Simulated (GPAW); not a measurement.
Runs of GPAW 26.7.0 on Ti2AlGe3. It takes space group Amm2 (No. 38, orthorhombic). The conventional cell has a = 3.674 Å, b = 3.674 Å, c = 14.059 Å, α = 90.00°, β = 90.00°, γ = 90.00°. Ge (site symmetry mm2) is surrounded by 2 Ge at 2.62 Å and 6 Ti at 2.64 to 2.97 Å. Ge (site symmetry mm2) has 2 Ge at 2.62 Å and 6 Ti at 2.64 to 2.96 Å as nearest neighbours. Ge (site symmetry mm2) is surrounded by 4 Al at 2.60 Å and 4 Ti at 2.79 to 2.83 Å. Around Ti (site symmetry mm2) lie 8 Ge at 2.64 to 2.97 Å and 2 Al at 2.82 Å. Ti (site symmetry mm2) is surrounded by 8 Ge at 2.64 to 2.96 Å and 2 Al at 2.80 Å. Al (site symmetry mm2) has 4 Ge at 2.60 Å and 4 Ti at 2.80 to 2.82 Å as nearest neighbours. The cell comes from a database or a generator and needn't be the stable form of this composition.

| task | level | potentials or basis | k mesh | band path | band points | pressure (GPa) | largest force (eV/Å) |
| --- | --- | --- | --- | --- | --- | --- | --- |
| band structure | r2SCAN | GPAW PAW data sets (gpaw-data 1.2.1), pw | 5 × 5 × 5 | GXSRAZGYX1A1TY,ZT | 100 | -0.1 | 0.09 |
| band structure | LDA | the program's PAW data sets (release 1.2.1) made for this functional, pw | 5 × 5 × 5 | GXSRAZGYX1A1TY,ZT | 100 | -5.3 | 0.09 |
| band structure | PBEsol | PAW data sets generated in the run's folder for this functional, pw | 5 × 5 × 5 | GXSRAZGYX1A1TY,ZT | 100 | -2.0 | (a) |
| single point | PBEsol | PAW data sets generated in the run's folder for this functional, pw | 7 × 8 × 8 | - | - | -2.0 | 0.07 |

Alike in all rows: no spin polarisation; cell as given; cutoff (eV) 600; smearing fermi-dirac 0.05 eV.

Q: Fill in the values left out.

A: (a) 0.06.

Caveats: the PAW data sets were made with another functional, which shifts forces and pressure a little (some runs).

Not every run made on this cell is shown here.

Wall times with 6 atoms in the input: PBEsol band structure, 3.1 min; LDA band structure, 3.1 min; PBEsol single point, 3.2 min; r2SCAN band structure, 23 min. They ran on one thread of Arm Neoverse V1 or Intel Xeon 6975P-C (Granite Rapids). The times give a sense of scale, and aren't a controlled comparison. The hosts were shared with other jobs, which can slow a run.
